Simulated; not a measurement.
# Zn2PdO4: gradients and densities at the nuclei

Wanted: quadrupolar parameters for every site of Zn2PdO4, with a sense of how robust they are. The cell is a structure deposited in the COD (the entry's cell lengths or inner coordinates differ somewhat from later room-temperature determinations). Planned: a single point, then a relaxation, then r2SCAN.

The COD entry's cell or inner coordinates are ideal or old and differ from later refinements, so a difference from it is no clean test against experiment.

Computed with an electronic-structure code (DFT, PBE, plane-wave PAW, default files, scalar-relativistic, as far as a step names no other, unless a step's input says otherwise).

2 further runs of the same task are left out: 2 that didn't finish.

## 1. Starting point

Symmetry: Fd-3m, No. 227, cubic system. The conventional cell has a = 8.509 Å, b = 8.509 Å, c = 8.509 Å, α = 90.00°, β = 90.00°, γ = 90.00°. Around Zn (site symmetry -3m) lie 6 O at 2.13 Å. Around Pd (site symmetry -43m) lie 4 O at 1.84 Å. O (site symmetry 3m) has 1 Pd at 1.84 Å and 3 Zn at 2.13 Å as nearest neighbours.

As a file:

```cif
data_structure
_symmetry_space_group_name_H-M 'Fd-3m:1'
_symmetry_Int_Tables_number 227
_cell_length_a 8.5090
_cell_length_b 8.5090
_cell_length_c 8.5090
_cell_angle_alpha 90.000
_cell_angle_beta 90.000
_cell_angle_gamma 90.000
_cell_volume 616.08
loop_
_atom_site_label
_atom_site_type_symbol
_atom_site_symmetry_multiplicity
_atom_site_Wyckoff_symbol
_atom_site_fract_x
_atom_site_fract_y
_atom_site_fract_z
_atom_site_occupancy
Zn1 Zn 16 d 0.12500 0.62500 0.12500 1
Pd1 Pd 8 a 0.50000 0.00000 0.50000 1
O1 O 32 e 0.37500 0.37500 0.37500 1
```

## 2. First run, atoms as given

The input, input.yaml:

```yaml
crystal:
  lattice:
    - [0.0, 4.2545, 4.2545]
    - [4.2545, 0.0, 4.2545]
    - [4.2545, 4.2545, 0.0]
  atoms:
    - { symbol: Zn, position: [0.125, 0.125, 0.125] }
    - { symbol: Zn, position: [0.625, 0.125, 0.125] }
    - { symbol: Zn, position: [0.125, 0.125, 0.625] }
    - { symbol: Zn, position: [0.125, 0.625, 0.125] }
    - { symbol: Pd, position: [0.5, 0.5, 0.5] }
    - { symbol: Pd, position: [0.75, 0.75, 0.75] }
    - { symbol: O, position: [0.875, 0.875, 0.875] }
    - { symbol: O, position: [0.875, 0.375, 0.375] }
    - { symbol: O, position: [0.875, 0.875, 0.375] }
    - { symbol: O, position: [0.375, 0.875, 0.375] }
    - { symbol: O, position: [0.375, 0.875, 0.875] }
    - { symbol: O, position: [0.375, 0.375, 0.375] }
    - { symbol: O, position: [0.875, 0.375, 0.875] }
    - { symbol: O, position: [0.375, 0.375, 0.875] }
kpoints:
  mp_grid: { grid: [4, 4, 4] }
scf:
  occupations: { method: fermi_dirac, width: 0.02 }
hamiltonian:
  xc: pbe
  pseudopotentials: { kind: paw }
output:
  forces: true
  stress: true
  populations: true
  efg:
    quadrupole_moments_barn: { Zn: 0.122, Pd: 0.66, O: -0.02558 }
    contact_densities: true
```

The run is started by

```
$ dft run input.yaml --threads 1 --pin off --max-ram 2560MiB --backend cpu --events-out ev --progress --plain --runs-dir out
```

Log:

```text
Warning: RAYON_NUM_THREADS=1 ignored (pool sized by the plan → 1); use --threads N
Pd: output.efg is read without spin–orbit coupling, which moves field gradients at and beside such atoms by some per cent and up to a factor of two; PAW files take it under magnetization.noncollinear and magnetization.spin_orbit
Engine: dft, aarch64-unknown-linux-gnu
Pseudopotentials: kind: paw
Pseudopotential: Zn, paw, valence charge 12, recommended cutoff 420 eV (normal), Zn.paw
Pseudopotential: Pd, paw, valence charge 18, recommended cutoff 420 eV (normal), Pd.paw
Pseudopotential: O, paw, valence charge 6, recommended cutoff 420 eV (normal), O.paw
Functional definition: PBE
  parameter kappa = 0.804
  parameter beta = 0.06672455060314922
  exchange = pbe_x(kappa = kappa, mu = beta*pi^2/3)
  correlation = pbe_c(beta = beta)
Crystal: 14 atoms, lattice volume = 154.019 Å³
Basis set: ecut = 420 eV, 2975 PW (Γ), exchange–correlation on 90×90×90 points (8 copies of the dense FFT grid, shifted against one another)
Bands: 80, of which v1, the nominal top of the filled ones, is band 66 counted from 1 (65 counted from 0)
Symmetry: 48 space group operations
Space group: Fd-3m (ITA 227), of the structure as read, at distance tolerance 5.4e-5 Å
k-points: 8 of 64
Non-local potential: Zn, projectors of the file, l = 0: 2, l = 1: 2, l = 2: 3, l = 3: 1
Non-local potential: Pd, projectors of the file, l = 0: 2, l = 1: 2, l = 2: 2, l = 3: 1
Non-local potential: O, projectors of the file, l = 0: 2, l = 1: 2, l = 2: 1
PAW form: soft (Blöchl's): semilocal exchange-correlation on the pseudo side does not see the compensation charge
PAW one-centre angular grid: Zn, 590 points (default); XC on 64 Gauss nodes
PAW one-centre angular grid: Pd, 590 points (default); XC on 64 Gauss nodes
PAW one-centre angular grid: O, 110 points (default); XC on 64 Gauss nodes
Initial density: superposition of atomic densities (neutral atoms: chi_scale 0, normalization atom), corrected by the library's trained network
Initial wavefunctions: pseudopotential atomic-orbital guess
Functional: x = pbe(κ = 0.804, μ = 0.2195149727645171), c = pbe(β = 0.06672455060314922)
SCF iter   1: F=—  HF=-31748.545401 eV  |F-HF|=—  |Δ(HF+E_count)|=         —  Δρ=3.27e-3  dr2=5.00e-3  ethr=1.77e-3  ⟨swp⟩=6.0  Hψ=2534  notcnv=0  defer=1
preconditioner: auto → Resta (q_TF=auto, 2.659 Å⁻¹)  ε∞=8.3  [insulator: Δε(μ)=0.097 eV  Ē_g=11.898 eV  σ=0.020 eV  W_gap=0.82  n_scr=58 (ndim 8)  ℏωp=32.2 eV  f_vac=0.000  D(μ)=6.62/eV (n_scr^D=58)  ε∞_Penn≈8.3]
SCF iter   2: F=—  HF=-31748.549431 eV  |F-HF|=—  |Δ(HF+E_count)|=   4.03e-3  Δρ=1.57e-3  dr2=1.16e-3  ethr=3.79e-6  ⟨swp⟩=2.0  Hψ=1289  notcnv=0  defer=35
SCF iter   3: F=—  HF=-31748.550759 eV  |F-HF|=—  |Δ(HF+E_count)|=   1.33e-3  Δρ=2.73e-4  dr2=7.79e-5  ethr=8.76e-7  ⟨swp⟩=2.0  Hψ=1106  notcnv=0  defer=35
SCF iter   4: F=—  HF=-31748.550997 eV  |F-HF|=—  |Δ(HF+E_count)|=   2.38e-4  Δρ=9.12e-5  dr2=9.70e-6  ethr=5.90e-8  ⟨swp⟩=2.0  Hψ=911  notcnv=0  defer=35
SCF iter   5: F=—  HF=-31748.551003 eV  |F-HF|=—  |Δ(HF+E_count)|=   5.88e-6  Δρ=5.72e-5  dr2=2.84e-6  ethr=7.35e-9  ⟨swp⟩=2.0  Hψ=1000  notcnv=0  defer=35
SCF iter   6: F=—  HF=-31748.551002 eV  |F-HF|=—  |Δ(HF+E_count)|=   1.07e-6  Δρ=1.73e-5  dr2=3.94e-7  ethr=2.15e-9  ⟨swp⟩=2.0  Hψ=990  notcnv=0  defer=35
SCF iter   7: F=-31748.551002 eV  HF=-31748.551002 eV  |F-HF|=4.26e-9  |Δ(HF+E_count)|=   6.92e-8  Δρ=3.01e-6  dr2=1.34e-8  ethr=7.58e-11  ⟨swp⟩=9.1  Hψ=2626  notcnv=0
SCF 1 converged in 7 iterations: F = -31748.551002 eV  dr2 = 1.34e-8
SCF converged after 7 iterations
Free energy (F): -31748.551002 eV
Harris-Foulkes:  -31748.551002 eV  (|F-HF|=4.26e-9)
Internal energy: -31748.540798 eV  (E = F + TS)
E sigma→0 (E₀):  -31748.545900 eV
Entropy (-TS):   -0.010204 eV (-0.729 meV/atom)
Fermi energy:    10.511639 eV
--- Per-component energies (eV) ---
  E_band       = -376.353106
  E_kinetic    = 2943.027463
  E_local      = -13452.686971  (includes V_loc(G=0)·N_el)
  E_nonlocal   = 3298.838879
  E_hartree    = 5380.848704
  E_xc         = -1468.518383
  E_vxc        = -1374.704567  (∫ρ·V_xc dr)
  E_paw        = -16088.682232  (= ΣΔE_a)
  E_vpaw       = -2552.546168  (= ΣTr[D̂ρ^β])
  E_aug_tail   = 0.018052  (compensation charges beyond the density's cutoff)
  E_ewald      = -12361.386310
  E_smearing   = -0.010204  (= −TS)
  E_closure    = -0.000000  (closes the sum)
  Σ components = -31748.551002   (vs F -31748.551002, Δ=0.00e0)
--- Forces (eV/Å), atoms counted from 1 ---
  atom   1  Zn     0.00000000     0.00000000     0.00000000
  atom   2  Zn     0.00000000     0.00000000     0.00000000
  atom   3  Zn     0.00000000     0.00000000     0.00000000
  atom   4  Zn     0.00000000     0.00000000     0.00000000
  atom   5  Pd    -0.00000000     0.00000000     0.00000000
  atom   6  Pd    -0.00000000    -0.00000000    -0.00000000
  atom   7  O      2.03050306     2.03050306     2.03050306
  atom   8  O     -2.03050306     2.03050306     2.03050306
  atom   9  O     -2.03050306    -2.03050306     2.03050306
  atom  10  O      2.03050306    -2.03050306     2.03050306
  atom  11  O      2.03050306    -2.03050306    -2.03050306
  atom  12  O     -2.03050306    -2.03050306    -2.03050306
  atom  13  O     -2.03050306     2.03050306    -2.03050306
  atom  14  O      2.03050306     2.03050306    -2.03050306
  max |Σ_I F_I| component: 2.66e-15 eV/Å
--- Stress (GPa, compression-positive) ---
       16.723626       0.000000       0.000000
       -0.000000      16.723626      -0.000000
       -0.000000       0.000000      16.723626
  P = ⅓ Tr σ = 16.7236 GPa (167.236 kbar)
--- PAW observables at the nuclei: V_zz in 10²¹ V/m², potentials from the cell's mean, atoms counted from 1 ---
  atom   1  Zn V_zz =    +1.563594   η = 0.0000   by run symmetry: allowed   C_q = +4.6125 MHz
            electrostatic potential = -3946.406037 V   contact ρ = 166589.796281 e/Å³
  atom   2  Zn V_zz =    +1.563594   η = 0.0000   by run symmetry: allowed   C_q = +4.6125 MHz
            electrostatic potential = -3946.406037 V   contact ρ = 166589.796281 e/Å³
  atom   3  Zn V_zz =    +1.563594   η = 0.0000   by run symmetry: allowed   C_q = +4.6125 MHz
            electrostatic potential = -3946.406037 V   contact ρ = 166589.796281 e/Å³
  atom   4  Zn V_zz =    +1.563594   η = 0.0000   by run symmetry: allowed   C_q = +4.6125 MHz
            electrostatic potential = -3946.406037 V   contact ρ = 166589.796281 e/Å³
  atom   5  Pd V_zz =    +0.000000   η = 0.0000   by run symmetry: forbidden   C_q = +0.0000 MHz
            electrostatic potential = -7244.344139 V   contact ρ = 865673.510198 e/Å³
  atom   6  Pd V_zz =    -0.000000   η = 0.0000   by run symmetry: forbidden   C_q = -0.0000 MHz
            electrostatic potential = -7244.344139 V   contact ρ = 865673.510198 e/Å³
  atom   7  O  V_zz =   +12.507285   η = 0.0000   by run symmetry: allowed   C_q = -7.7360 MHz
            electrostatic potential = -625.414423 V   contact ρ = 2159.881206 e/Å³
  atom   8  O  V_zz =   +12.507285   η = 0.0000   by run symmetry: allowed   C_q = -7.7360 MHz
            electrostatic potential = -625.414423 V   contact ρ = 2159.881206 e/Å³
  atom   9  O  V_zz =   +12.507285   η = 0.0000   by run symmetry: allowed   C_q = -7.7360 MHz
            electrostatic potential = -625.414423 V   contact ρ = 2159.881206 e/Å³
  atom  10  O  V_zz =   +12.507285   η = 0.0000   by run symmetry: allowed   C_q = -7.7360 MHz
            electrostatic potential = -625.414423 V   contact ρ = 2159.881206 e/Å³
  atom  11  O  V_zz =   +12.507285   η = 0.0000   by run symmetry: allowed   C_q = -7.7360 MHz
            electrostatic potential = -625.414423 V   contact ρ = 2159.881206 e/Å³
  atom  12  O  V_zz =   +12.507285   η = 0.0000   by run symmetry: allowed   C_q = -7.7360 MHz
            electrostatic potential = -625.414423 V   contact ρ = 2159.881206 e/Å³
  atom  13  O  V_zz =   +12.507285   η = 0.0000   by run symmetry: allowed   C_q = -7.7360 MHz
            electrostatic potential = -625.414423 V   contact ρ = 2159.881206 e/Å³
  atom  14  O  V_zz =   +12.507285   η = 0.0000   by run symmetry: allowed   C_q = -7.7360 MHz
            electrostatic potential = -625.414423 V   contact ρ = 2159.881206 e/Å³
--- Band table (eV; the first three rows and the last of 8) ---
  k-point 0: bands = ["-75.9602", "-75.9599", "-41.7030", "-41.7030", "-41.7030", "-41.7002", "-41.7002", "-41.7002", "-9.1777", "-8.1643", "-8.1643", "-8.1643", "-8.1329", "-7.9873", "-7.9873", "-7.9873", "2.2845", "3.0015", "3.0015", "3.0015", "3.2169", "3.2169", "3.2169", "3.4588", "3.4588", "3.6400", "3.8269", "3.8269", "3.9841", "3.9841", "3.9841", "4.1897", "4.1897", "4.1897", "4.5756", "4.5756", "4.7711", "4.7711", "4.7711", "4.9850", "4.9850", "4.9850", "5.0594", "5.6138", "5.6138", "5.6138", "5.8040", "5.8040", "5.9100", "5.9100", "5.9100", "7.0698", "7.0698", "7.0698", "7.2869", "7.2869", "7.2869", "8.4033", "8.4033", "8.8381", "8.8381", "8.8381", "10.2525", "10.2525", "10.8658", "10.8658", "10.8658", "11.0892", "11.0892", "11.0892", "12.0820", "16.2388", "16.2388", "16.2388", "16.5604", "17.0809", "17.0809", "17.0809", "18.6732", "20.7381"]
  k-point 1: bands = ["-75.9602", "-75.9599", "-41.7031", "-41.7031", "-41.7029", "-41.7003", "-41.7000", "-41.7000", "-9.0411", "-8.3203", "-8.1428", "-8.1428", "-8.1247", "-8.0122", "-8.0122", "-8.0097", "2.2771", "2.9201", "3.0566", "3.0566", "3.1247", "3.1247", "3.2149", "3.5281", "3.5281", "3.6414", "3.7836", "3.7836", "4.1336", "4.1336", "4.1672", "4.2947", "4.3174", "4.3174", "4.5393", "4.5393", "4.7598", "4.7663", "4.7663", "4.9671", "4.9849", "4.9987", "4.9987", "5.5499", "5.5499", "5.6544", "5.6544", "5.7470", "5.8953", "5.8953", "6.1028", "6.8795", "6.8795", "7.2117", "7.2138", "7.5885", "7.5885", "8.1448", "8.1448", "8.6929", "9.0067", "9.0067", "9.9658", "9.9658", "9.9695", "10.5598", "10.7706", "10.7706", "11.1817", "11.1817", "13.1157", "15.8567", "16.4595", "16.4595", "16.7932", "17.6683", "17.7548", "17.7548", "19.2553", "20.3428"]
  k-point 2: bands = ["-75.9601", "-75.9599", "-41.7032", "-41.7032", "-41.7028", "-41.7004", "-41.6999", "-41.6999", "-8.7494", "-8.6334", "-8.1057", "-8.1057", "-8.0732", "-8.0732", "-8.0527", "-8.0527", "2.2162", "2.8105", "3.0686", "3.0686", "3.2546", "3.2546", "3.2863", "3.2863", "3.2968", "4.0110", "4.0110", "4.1435", "4.1455", "4.1568", "4.1568", "4.2983", "4.4404", "4.4404", "4.4543", "4.4543", "4.6648", "4.6935", "4.7600", "4.7600", "4.9848", "5.0894", "5.0894", "5.3787", "5.3787", "5.7323", "5.7323", "5.9385", "5.9385", "5.9807", "6.0238", "6.4690", "6.4690", "7.3841", "7.5957", "7.6310", "7.6310", "8.3127", "8.3127", "8.5166", "9.1456", "9.1456", "9.4160", "9.5848", "9.5848", "9.7881", "10.6956", "10.6956", "11.2330", "11.2330", "14.6540", "14.7781", "16.6916", "16.6916", "16.7095", "18.7130", "18.7533", "18.7533", "19.2033", "20.2084"]
  k-point 7: bands = ["-75.9600", "-75.9600", "-41.7034", "-41.7034", "-41.7016", "-41.7016", "-41.6997", "-41.6997", "-8.5151", "-8.5151", "-8.3863", "-8.3863", "-8.0235", "-8.0235", "-8.0117", "-8.0117", "2.3830", "2.3830", "3.0818", "3.0818", "3.2668", "3.2668", "3.5549", "3.5549", "3.7165", "3.7165", "3.7660", "3.7660", "3.9897", "3.9897", "4.2542", "4.2542", "4.4590", "4.4590", "4.7004", "4.7004", "4.7431", "4.7431", "4.7905", "4.7905", "5.1020", "5.1020", "5.1843", "5.1843", "5.2608", "5.2608", "5.8315", "5.8315", "6.4098", "6.4098", "6.6672", "6.6672", "7.0034", "7.0034", "7.0036", "7.0036", "8.0406", "8.0406", "8.0543", "8.0543", "8.8096", "8.8096", "9.6378", "9.6378", "10.0141", "10.0141", "10.5612", "10.5612", "10.8496", "10.8496", "15.5006", "15.5006", "16.1489", "16.1489", "17.7931", "17.7931", "19.3288", "19.3288", "20.2661", "20.2661"]
--- Löwdin populations: 14 sites ---
  site symbol       q [e]
     0     Zn     10.5672
     1     Zn     10.5672
     2     Zn     10.5672
     3     Zn     10.5672
     4     Pd     16.2129
     5     Pd     16.2129
     6      O      7.0179
     7      O      7.0179
     8      O      7.0179
     9      O      7.0179
    10      O      7.0179
    11      O      7.0179
    12      O      7.0179
    13      O      7.0179
  spilling = 0.008805 (of n_electrons = 132.000000)
```

Wall time 9.5 s (1 thread of Arm Neoverse V2, shared host); peak memory 0.53 GiB.

State: no gap over 0.1 eV on the mesh, largest force 3.517 eV/Å, pressure 16.7 GPa.

The printed gradients, by site:

```tsv
site	atoms	first shell	V_zz (10²¹ V/m²)	η	C_Q (MHz)
Zn	1, 2, 3, 4	6 O at 2.13 Å	1.56	0.00	4.61 (⁶⁷Zn)
Pd	5, 6	4 O at 1.84 Å	0.00	–	0 (¹⁰⁵Pd)
O	7, 8, 9, 10, …	1 Pd at 1.84 Å, 3 Zn at 2.13 Å	12.51	0.00	-7.74 (¹⁷O)
```

V_zz is the principal component of the electric field gradient with the largest magnitude, η = (V_xx − V_yy)/V_zz and C_Q = eQV_zz/h. Q values from Pyykkö, Mol. Phys. 116, 1328 (2018).

Direction of the V_zz axis (Cartesian unit vector):

```csv
site,atom,x,y,z
Zn,1,0.58,0.58,0.58
O,7,0.58,0.58,0.58
```

(Part 1 of 3 ends here.)
